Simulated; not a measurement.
# Ti6O: altered inputs and their outcomes

This session on Ti6O sets out to alter the input in ways that users do by mistake, and trace each outcome to its cause.

Method: DFT PBE, scalar-relativistic, plane waves, PAW.

2 further runs of the same task are left out: 1 for a broken database entry, 1 set aside as unsound or not needed. Runs told in other sessions of the task aren't counted.

### Step 1. The starting structure

It takes space group P-31m (No. 162, trigonal). Conventional cell: a = 5.130 Å, b = 5.130 Å, c = 4.740 Å, α = 90.00°, β = 90.00°, γ = 120.00°. Ti (site symmetry m) is surrounded by 1 O at 2.08 Å. O (site symmetry -3m) is surrounded by 6 Ti at 2.08 Å.

Coordinates:

```
CELL_PARAMETERS angstrom
5.13000 0.00000 0.00000
-2.56500 4.44271 0.00000
0.00000 0.00000 4.74000
ATOMIC_POSITIONS crystal
Ti 0.33300 0.00000 0.25000
Ti 0.00000 0.33300 0.25000
Ti 0.66700 0.66700 0.25000
Ti 0.00000 0.66700 0.75000
Ti 0.66700 0.00000 0.75000
Ti 0.33300 0.33300 0.75000
O 0.00000 0.00000 0.00000
```

Source of the structure: the Crystallography Open Database. It is taken as it stands there.

### Step 2. The base input

Input file input.yaml:

```yaml
crystal:
  lattice:
    - [5.1299998608, 0.0, 0.0]
    - [-2.5649999304, 4.4427102009, 0.0]
    - [0.0, 0.0, 4.74]
  atoms:
    - { symbol: Ti, position: [0.333, 0.0, 0.25] }
    - { symbol: Ti, position: [0.0, 0.333, 0.25] }
    - { symbol: Ti, position: [0.667, 0.667, 0.25] }
    - { symbol: Ti, position: [0.0, 0.667, 0.75] }
    - { symbol: Ti, position: [0.667, 0.0, 0.75] }
    - { symbol: Ti, position: [0.333, 0.333, 0.75] }
    - { symbol: O, position: [0.0, 0.0, 0.0] }
basis:
  ecutwfc: 420
kpoints:
  mp_grid: { grid: [12, 12, 8] }
hamiltonian:
  xc: pbe
scf:
  occupations: { method: gaussian, width: 0.1 }
output:
  forces: true
  stress: true
  eigenvalues: true
  populations: true
  write_density: true
  write_potential: true
  elf: true
  volumetric_format: npy
```

Its results, from an earlier run: -2224.0787 eV/atom at zero smearing, pressure -0.23 GPa, largest force 0.486 eV/Å, no gap on the mesh, in 7 SCF cycles and 50 s.

The trials below also drop the population analysis, and some take a cap on SCF cycles, a coarser mesh or a wider smearing so that they end quickly.

### Step 3. Trial 1

Changes to input.yaml since step 2:

```diff
@@ -16,3 +16,3 @@
 kpoints:
-  mp_grid: { grid: [12, 12, 8] }
+  mp_grid: { grid: [1, 1, 1] }
 hamiltonian:
@@ -25,6 +25 @@
   eigenvalues: true
-  populations: true
-  write_density: true
-  write_potential: true
-  elf: true
-  volumetric_format: npy
```

Run with:

```console
$ dft run input.yaml --threads 2 --pin off --max-ram 5120MiB --backend cpu --events-out ev --progress --plain --runs-dir out
```

Output:

```text
Warning: RAYON_NUM_THREADS=2 ignored (pool sized by the plan → 2); use --threads N
Engine: dft, x86_64-unknown-linux-gnu
Pseudopotentials: kind: paw
Pseudopotential: Ti, paw, valence charge 12, recommended cutoff 420 eV (normal), Ti.paw
Pseudopotential: O, paw, valence charge 6, recommended cutoff 420 eV (normal), O.paw
Functional definition: PBE
  parameter kappa = 0.804
  parameter beta = 0.06672455060314922
  exchange = pbe_x(kappa = kappa, mu = beta*pi^2/3)
  correlation = pbe_c(beta = beta)
Crystal: 7 atoms, lattice volume = 108.030 Å³
Basis set: ecut = 420 eV, 2097 PW (Γ), exchange–correlation on 72×72×64 points (8 copies of the dense FFT grid, shifted against one another)
Bands: 47, of which v1, the nominal top of the filled ones, is band 39 counted from 1 (38 counted from 0)
Symmetry: 12 space group operations
Space group: P-31m (ITA 162), of the structure as read, at distance tolerance 4.8e-5 Å
k-points: 1
Non-local potential: Ti, projectors of the file, l = 0: 3, l = 1: 2, l = 2: 3, l = 3: 1
Non-local potential: O, projectors of the file, l = 0: 2, l = 1: 2, l = 2: 1
PAW form: soft (Blöchl's): semilocal exchange-correlation on the pseudo side does not see the compensation charge
PAW one-centre angular grid: Ti, 590 points (default); XC on 64 Gauss nodes
PAW one-centre angular grid: O, 110 points (default); XC on 64 Gauss nodes
Initial density: superposition of atomic densities (neutral atoms: chi_scale 0, normalization atom), corrected by the library's trained network
Initial wavefunctions: pseudopotential atomic-orbital guess
Functional: x = pbe(κ = 0.804, μ = 0.2195149727645171), c = pbe(β = 0.06672455060314922)
SCF iter   1: F=—  HF=-15567.945660 eV  |F-HF|=—  |Δ(HF+E_count)|=         —  Δρ=1.90e-2  dr2=2.66e-1  ethr=1.77e-3  ⟨swp⟩=7.0  Hψ=175  notcnv=0
preconditioner: auto → Resta (q_TF=auto, 2.584 Å⁻¹)  ε∞=30.1  [insulator: Δε(μ)=0.391 eV  Ē_g=3.504 eV  σ=0.100 eV  W_gap=0.50  n_scr=26 (ndim 8)  ℏωp=18.9 eV  f_vac=0.000  D(μ)=23.03/eV (n_scr^D=416)  ε∞_Penn≈30.1]
SCF iter   2: F=—  HF=-15567.899534 eV  |F-HF|=—  |Δ(HF+E_count)|=   4.61e-2  Δρ=1.08e-2  dr2=9.24e-2  ethr=3.41e-4  ⟨swp⟩=2.0  Hψ=58  notcnv=0
SCF iter   3: F=—  HF=-15567.887786 eV  |F-HF|=—  |Δ(HF+E_count)|=   1.17e-2  Δρ=3.78e-3  dr2=1.25e-2  ethr=1.18e-4  ⟨swp⟩=2.0  Hψ=60  notcnv=0
SCF iter   4: F=—  HF=-15567.885457 eV  |F-HF|=—  |Δ(HF+E_count)|=   2.33e-3  Δρ=9.55e-4  dr2=7.97e-4  ethr=1.60e-5  ⟨swp⟩=2.0  Hψ=59  notcnv=0
SCF iter   5: F=—  HF=-15567.885384 eV  |F-HF|=—  |Δ(HF+E_count)|=   7.26e-5  Δρ=2.35e-4  dr2=4.43e-5  ethr=1.02e-6  ⟨swp⟩=2.0  Hψ=59  notcnv=0
SCF iter   6: F=—  HF=-15567.885605 eV  |F-HF|=—  |Δ(HF+E_count)|=   2.21e-4  Δρ=5.76e-5  dr2=2.37e-6  ethr=5.68e-8  ⟨swp⟩=3.0  Hψ=81  notcnv=0  defer=1
SCF iter   7: F=—  HF=-15567.885605 eV  |F-HF|=—  |Δ(HF+E_count)|=   2.69e-7  Δρ=1.72e-5  dr2=2.14e-7  ethr=3.04e-9  ⟨swp⟩=3.0  Hψ=86  notcnv=0  defer=1
SCF iter   8: F=-15567.885605 eV  HF=-15567.885605 eV  |F-HF|=2.60e-9  |Δ(HF+E_count)|=   2.01e-8  Δρ=3.66e-6  dr2=1.01e-8  ethr=1.28e-10  ⟨swp⟩=10.0  Hψ=176  notcnv=0
SCF 1 converged in 8 iterations: F = -15567.885605 eV  dr2 = 1.01e-8
SCF converged after 8 iterations
Free energy (F): -15567.885605 eV
Harris-Foulkes:  -15567.885605 eV  (|F-HF|=2.60e-9)
Internal energy: -15567.768906 eV  (E = F + TS)
E sigma→0 (E₀):  -15567.827256 eV
Entropy (-TS):   -0.116699 eV (-16.671 meV/atom)
Fermi energy:    13.788868 eV
--- Per-component energies (eV) ---
  E_band       = -929.653137
  E_kinetic    = 1810.819748
  E_local      = -5228.640923  (includes V_loc(G=0)·N_el)
  E_nonlocal   = 93.103244
  E_hartree    = 2139.931915
  E_xc         = -659.526572
  E_vxc        = -827.207330  (∫ρ·V_xc dr)
  E_paw        = -6442.130308  (= ΣΔE_a)
  E_vpaw       = -1057.589146  (= ΣTr[D̂ρ^β])
  E_aug_tail   = 0.003064  (compensation charges beyond the density's cutoff)
  E_ewald      = -7281.329075
  E_smearing   = -0.116699  (= −TS)
  E_closure    = 0.000000  (closes the sum)
  Σ components = -15567.885605   (vs F -15567.885605, Δ=0.00e0)
--- Forces (eV/Å), atoms counted from 1 ---
  atom   1  Ti     0.08017935    -0.00000000     0.88770490
  atom   2  Ti    -0.04008968     0.06943736     0.88770490
  atom   3  Ti    -0.04008968    -0.06943736     0.88770490
  atom   4  Ti     0.04008968    -0.06943736    -0.88770490
  atom   5  Ti    -0.08017935     0.00000000    -0.88770490
  atom   6  Ti     0.04008968     0.06943736    -0.88770490
  atom   7  O      0.00000000     0.00000000     0.00000000
  max |Σ_I F_I| component: 1.11e-16 eV/Å
--- Stress (GPa, compression-positive) ---
       10.958092      -0.000000      -0.000000
       -0.000000      10.958092       0.000000
       -0.000000       0.000000     -16.701262
  P = ⅓ Tr σ = 1.7383 GPa (17.383 kbar)
--- Band table (eV) ---
  k-point 0: bands = ["-43.3376", "-43.2198", "-43.2044", "-43.2044", "-43.2020", "-43.2020", "-19.9173", "-19.7746", "-19.7024", "-19.6407", "-19.6407", "-19.6235", "-19.6235", "-19.5625", "-19.5087", "-19.4377", "-19.4377", "-19.4186", "-19.4186", "-19.3677", "-19.3677", "-19.2847", "-19.2847", "-19.1820", "-7.1229", "6.4886", "6.5586", "6.5586", "8.1934", "11.7991", "12.0583", "12.0687", "12.1186", "12.1186", "12.4149", "12.5339", "12.5339", "13.6251", "13.7880", "13.7880", "14.0968", "14.0968", "14.3403", "14.6294", "14.6294", "14.9508", "15.0947"]
```

Run time: 1.6 s. Hardware: 2 threads of Intel Xeon at 2.50GHz (Skylake/Cascade Lake), shared host; peak memory 0.33 GiB.

**Diagnosis.** The run ends without an error, yet its numbers are not those of the crystal and state that were meant. The fault is one k-point for a metal. One point can't sample a Fermi surface. It gives an energy at zero smearing 103 meV per atom above the sound run's, a pressure of 1.7 GPa against -0.2 and a largest force of 0.89 eV/Å against 0.49. The cure is a converged mesh.

### Step 4. Trial 2

Changes to input.yaml since step 2:

```diff
@@ -2,5 +2,5 @@
   lattice:
-    - [5.1299998608, 0.0, 0.0]
-    - [-2.5649999304, 4.4427102009, 0.0]
-    - [0.0, 0.0, 4.74]
+    - [2.7146779363, 0.0, 0.0]
+    - [-1.3573389682, 2.350980056, 0.0]
+    - [0.0, 0.0, 2.50829898]
   atoms:
@@ -21,2 +21,3 @@
   occupations: { method: gaussian, width: 0.1 }
+  max_iter: 98
 output:
@@ -25,6 +26 @@
   eigenvalues: true
-  populations: true
-  write_density: true
-  write_potential: true
-  elf: true
-  volumetric_format: npy
```

Run with:

```console
$ dft run input.yaml --threads 2 --pin off --max-ram 5120MiB --backend cpu --events-out ev --progress --plain --runs-dir out
```

Output:

```text
Warning: RAYON_NUM_THREADS=2 ignored (pool sized by the plan → 2); use --threads N
Engine: dft, x86_64-unknown-linux-gnu
Pseudopotentials: kind: paw
Pseudopotential: Ti, paw, valence charge 12, recommended cutoff 420 eV (normal), Ti.paw
Pseudopotential: O, paw, valence charge 6, recommended cutoff 420 eV (normal), O.paw
Functional definition: PBE
  parameter kappa = 0.804
  parameter beta = 0.06672455060314922
  exchange = pbe_x(kappa = kappa, mu = beta*pi^2/3)
  correlation = pbe_c(beta = beta)
Crystal: 7 atoms, lattice volume = 16.008 Å³
Basis set: ecut = 420 eV, 315 PW (Γ), exchange–correlation on 40×40×36 points (8 copies of the dense FFT grid, shifted against one another)
Bands: 47, of which v1, the nominal top of the filled ones, is band 39 counted from 1 (38 counted from 0)
Symmetry: 12 space group operations
Space group: P-31m (ITA 162), of the structure as read, at distance tolerance 2.5e-5 Å
k-points: 131 of 1152
Non-local potential: Ti, projectors of the file, l = 0: 3, l = 1: 2, l = 2: 3, l = 3: 1
Non-local potential: O, projectors of the file, l = 0: 2, l = 1: 2, l = 2: 1
PAW form: soft (Blöchl's): semilocal exchange-correlation on the pseudo side does not see the compensation charge
PAW one-centre angular grid: Ti, 590 points (default); XC on 64 Gauss nodes
PAW one-centre angular grid: O, 110 points (default); XC on 64 Gauss nodes
Initial density: superposition of atomic densities (neutral atoms: chi_scale 0, normalization atom), corrected by the library's trained network
Initial wavefunctions: pseudopotential atomic-orbital guess
Functional: x = pbe(κ = 0.804, μ = 0.2195149727645171), c = pbe(β = 0.06672455060314922)
SCF iter   1: F=—  HF=-15073.815977 eV  |F-HF|=—  |Δ(HF+E_count)|=         —  Δρ=1.21e0  dr2=1.34e2  ethr=1.77e-3  ⟨swp⟩=8.7  Hψ=36342  notcnv=0  defer=48
preconditioner: auto → LDOS  [metal: Δε(μ)=0.012 eV  Ē_g=38.780 eV  σ=0.100 eV  W_gap=0.07  n_scr=8 (ndim 8)  ℏωp=81.4 eV  f_vac=0.047  D(μ)=2.09/eV (n_scr^D=26)  β→1.0]
SCF iter   2: F=—  HF=-15138.769210 eV  |F-HF|=—  |Δ(HF+E_count)|=    6.50e1  Δρ=8.70e-1  dr2=1.34e2  ethr=1.77e-3  ⟨swp⟩=9.3  Hψ=30564  notcnv=0  defer=319
preconditioner: auto → none  [metal: Δε(μ)=0.021 eV  Ē_g=38.262 eV  σ=0.100 eV  W_gap=0.12  n_scr=8 (ndim 8)  ℏωp=80.5 eV  f_vac=0.000  D(μ)=1.19/eV (n_scr^D=8)  β→0.5]
SCF iter   3: F=—  HF=-15085.466597 eV  |F-HF|=—  |Δ(HF+E_count)|=    5.33e1  Δρ=1.89e-1  dr2=4.37e0  ethr=1.77e-3  ⟨swp⟩=6.9  Hψ=25184  notcnv=0  defer=312
SCF iter   4: F=—  HF=-15086.480268 eV  |F-HF|=—  |Δ(HF+E_count)|=    1.01e0  Δρ=5.23e-2  dr2=2.00e-1  ethr=1.77e-3  ⟨swp⟩=5.1  Hψ=16838  notcnv=0  defer=310
SCF iter   5: F=—  HF=-15086.651292 eV  |F-HF|=—  |Δ(HF+E_count)|=   1.71e-1  Δρ=1.62e-2  dr2=2.76e-2  ethr=2.56e-4  ⟨swp⟩=3.6  Hψ=13583  notcnv=0  defer=305
SCF iter   6: F=—  HF=-15086.647906 eV  |F-HF|=—  |Δ(HF+E_count)|=   3.39e-3  Δρ=3.90e-3  dr2=1.44e-3  ethr=3.54e-5  ⟨swp⟩=3.1  Hψ=13546  notcnv=0  defer=301
SCF iter   7: F=—  HF=-15086.647509 eV  |F-HF|=—  |Δ(HF+E_count)|=   3.97e-4  Δρ=1.05e-3  dr2=5.50e-5  ethr=1.84e-6  ⟨swp⟩=3.4  Hψ=12477  notcnv=0  defer=301
SCF iter   8: F=—  HF=-15086.647523 eV  |F-HF|=—  |Δ(HF+E_count)|=   1.45e-5  Δρ=1.57e-4  dr2=1.39e-6  ethr=7.06e-8  ⟨swp⟩=3.7  Hψ=14077  notcnv=0  defer=301
SCF iter   9: F=-15086.647524 eV  HF=-15086.647524 eV  |F-HF|=1.19e-8  |Δ(HF+E_count)|=   4.33e-7  Δρ=2.10e-5  dr2=1.77e-8  ethr=1.28e-10  ⟨swp⟩=19.9  Hψ=68032  notcnv=0
SCF 1 converged in 9 iterations: F = -15086.647524 eV  dr2 = 1.77e-8
SCF converged after 9 iterations
Free energy (F): -15086.647524 eV
Harris-Foulkes:  -15086.647524 eV  (|F-HF|=1.19e-8)
Internal energy: -15086.639904 eV  (E = F + TS)
E sigma→0 (E₀):  -15086.643714 eV
Entropy (-TS):   -0.007620 eV (-1.089 meV/atom)
Fermi energy:    87.642776 eV
--- Per-component energies (eV) ---
  E_band       = 4155.779084
  E_kinetic    = 2621.664687
  E_local      = 2499.955489  (includes V_loc(G=0)·N_el)
  E_nonlocal   = 658.370164
  E_hartree    = 521.306524
  E_xc         = -725.999856
  E_vxc        = -920.363094  (∫ρ·V_xc dr)
  E_paw        = -6902.218563  (= ΣΔE_a)
  E_vpaw       = -1746.466931  (= ΣTr[D̂ρ^β])
  E_aug_tail   = 0.004908  (compensation charges beyond the density's cutoff)
  E_ewald      = -13759.723258
  E_smearing   = -0.007620  (= −TS)
  E_closure    = -0.000000  (closes the sum)
  Σ components = -15086.647524   (vs F -15086.647524, Δ=0.00e0)
--- Forces (eV/Å), atoms counted from 1 ---
  atom   1  Ti    77.15969200     0.00000000    54.44883207
  atom   2  Ti   -38.57984600    66.82225342    54.44883207
  atom   3  Ti   -38.57984600   -66.82225342    54.44883207
  atom   4  Ti    38.57984600   -66.82225342   -54.44883207
  atom   5  Ti   -77.15969200    -0.00000000   -54.44883207
  atom   6  Ti    38.57984600    66.82225342   -54.44883207
  atom   7  O     -0.00000000    -0.00000000     0.00000000
  max |Σ_I F_I| component: 2.13e-14 eV/Å
--- Stress (GPa, compression-positive) ---
     8807.955518       0.000000      -0.000000
        0.000000    8807.955518      -0.000000
       -0.000000      -0.000000    9006.776366
  P = ⅓ Tr σ = 8874.2291 GPa (88742.291 kbar)
--- Band table (eV; the first three rows and the last of 131) ---
  k-point 0: bands = ["0.0272", "17.4048", "17.9240", "17.9240", "20.7750", "25.1472", "25.1472", "28.2296", "32.6627", "36.7750", "40.1304", "40.1304", "40.3993", "40.3993", "44.2202", "44.2202", "45.2736", "45.2736", "46.3733", "56.2798", "58.6873", "58.6873", "61.8251", "61.8251", "63.4445", "64.9965", "76.1645", "76.1645", "76.5215", "79.4862", "83.9425", "83.9425", "84.1238", "85.8236", "85.8236", "86.5800", "86.5800", "87.8207", "88.1432", "88.8033", "88.8033", "89.6797", "89.6797", "90.8818", "90.8818", "94.6553", "94.6553"]
  k-point 1: bands = ["0.2362", "15.1215", "18.1270", "18.1270", "22.5358", "25.4003", "25.4003", "29.3820", "32.9613", "36.1911", "36.3383", "36.3383", "40.5589", "40.5589", "44.7262", "44.7262", "45.2145", "49.2215", "49.2215", "57.5991", "58.8559", "58.8559", "61.8448", "61.8448", "63.0126", "65.1767", "75.0963", "75.0963", "76.5329", "80.2600", "82.4158", "82.4158", "83.6273", "85.2327", "85.2327", "86.1267", "86.1267", "87.7855", "87.7855", "87.9768", "88.3737", "90.0532", "90.0532", "92.0732", "92.0732", "94.9733", "94.9733"]
  k-point 2: bands = ["0.8261", "11.9992", "18.6748", "18.6748", "24.4136", "26.0997", "26.0997", "31.2622", "33.1683", "33.1683", "33.8525", "36.2320", "36.9187", "36.9187", "42.6721", "49.4141", "49.4141", "53.6483", "53.6483", "57.8720", "59.3427", "59.3427", "61.4292", "61.8423", "61.8423", "69.4167", "72.8143", "72.8143", "76.6903", "79.3417", "79.3417", "81.1769", "82.0128", "82.3989", "82.3989", "82.9296", "82.9296", "88.3939", "89.0435", "89.6952", "89.6952", "90.7392", "90.7392", "93.5626", "93.5626", "93.6695", "94.1568"]
  k-point 130: bands = ["3.1996", "10.5441", "10.5441", "18.8659", "24.7022", "24.7022", "29.5863", "32.3070", "32.3070", "35.2549", "35.5321", "35.5321", "45.5240", "45.5240", "46.0461", "47.3301", "47.3301", "51.8109", "54.0028", "55.9162", "55.9162", "59.2933", "59.2933", "61.7958", "61.9640", "65.6748", "65.6748", "70.3373", "73.6926", "73.6926", "75.9327", "78.2265", "78.2265", "79.9058", "79.9058", "81.4509", "84.4721", "89.9101", "89.9101", "90.4571", "90.4571", "92.0491", "93.0893", "93.0893", "96.3536", "96.4081", "97.8610"]
```

Wall time 16 s (2 threads of Intel Xeon at 2.50GHz (Skylake/Cascade Lake), shared host); peak memory 0.43 GiB.

What went wrong: The run ends without an error, yet its numbers are not those of the crystal and state that were meant. The fault is lattice vectors converted from bohr twice. Every length is 0.529 of its true value, so the cell is crushed to 15 % of its volume. It gives an energy at zero smearing 68.84 eV per atom above the sound run's, a pressure of 8874.2 GPa against -0.2 and a largest force of 94.44 eV/Å against 0.49. The cure is the vectors in angstrom.

[end of part 1 of 2]
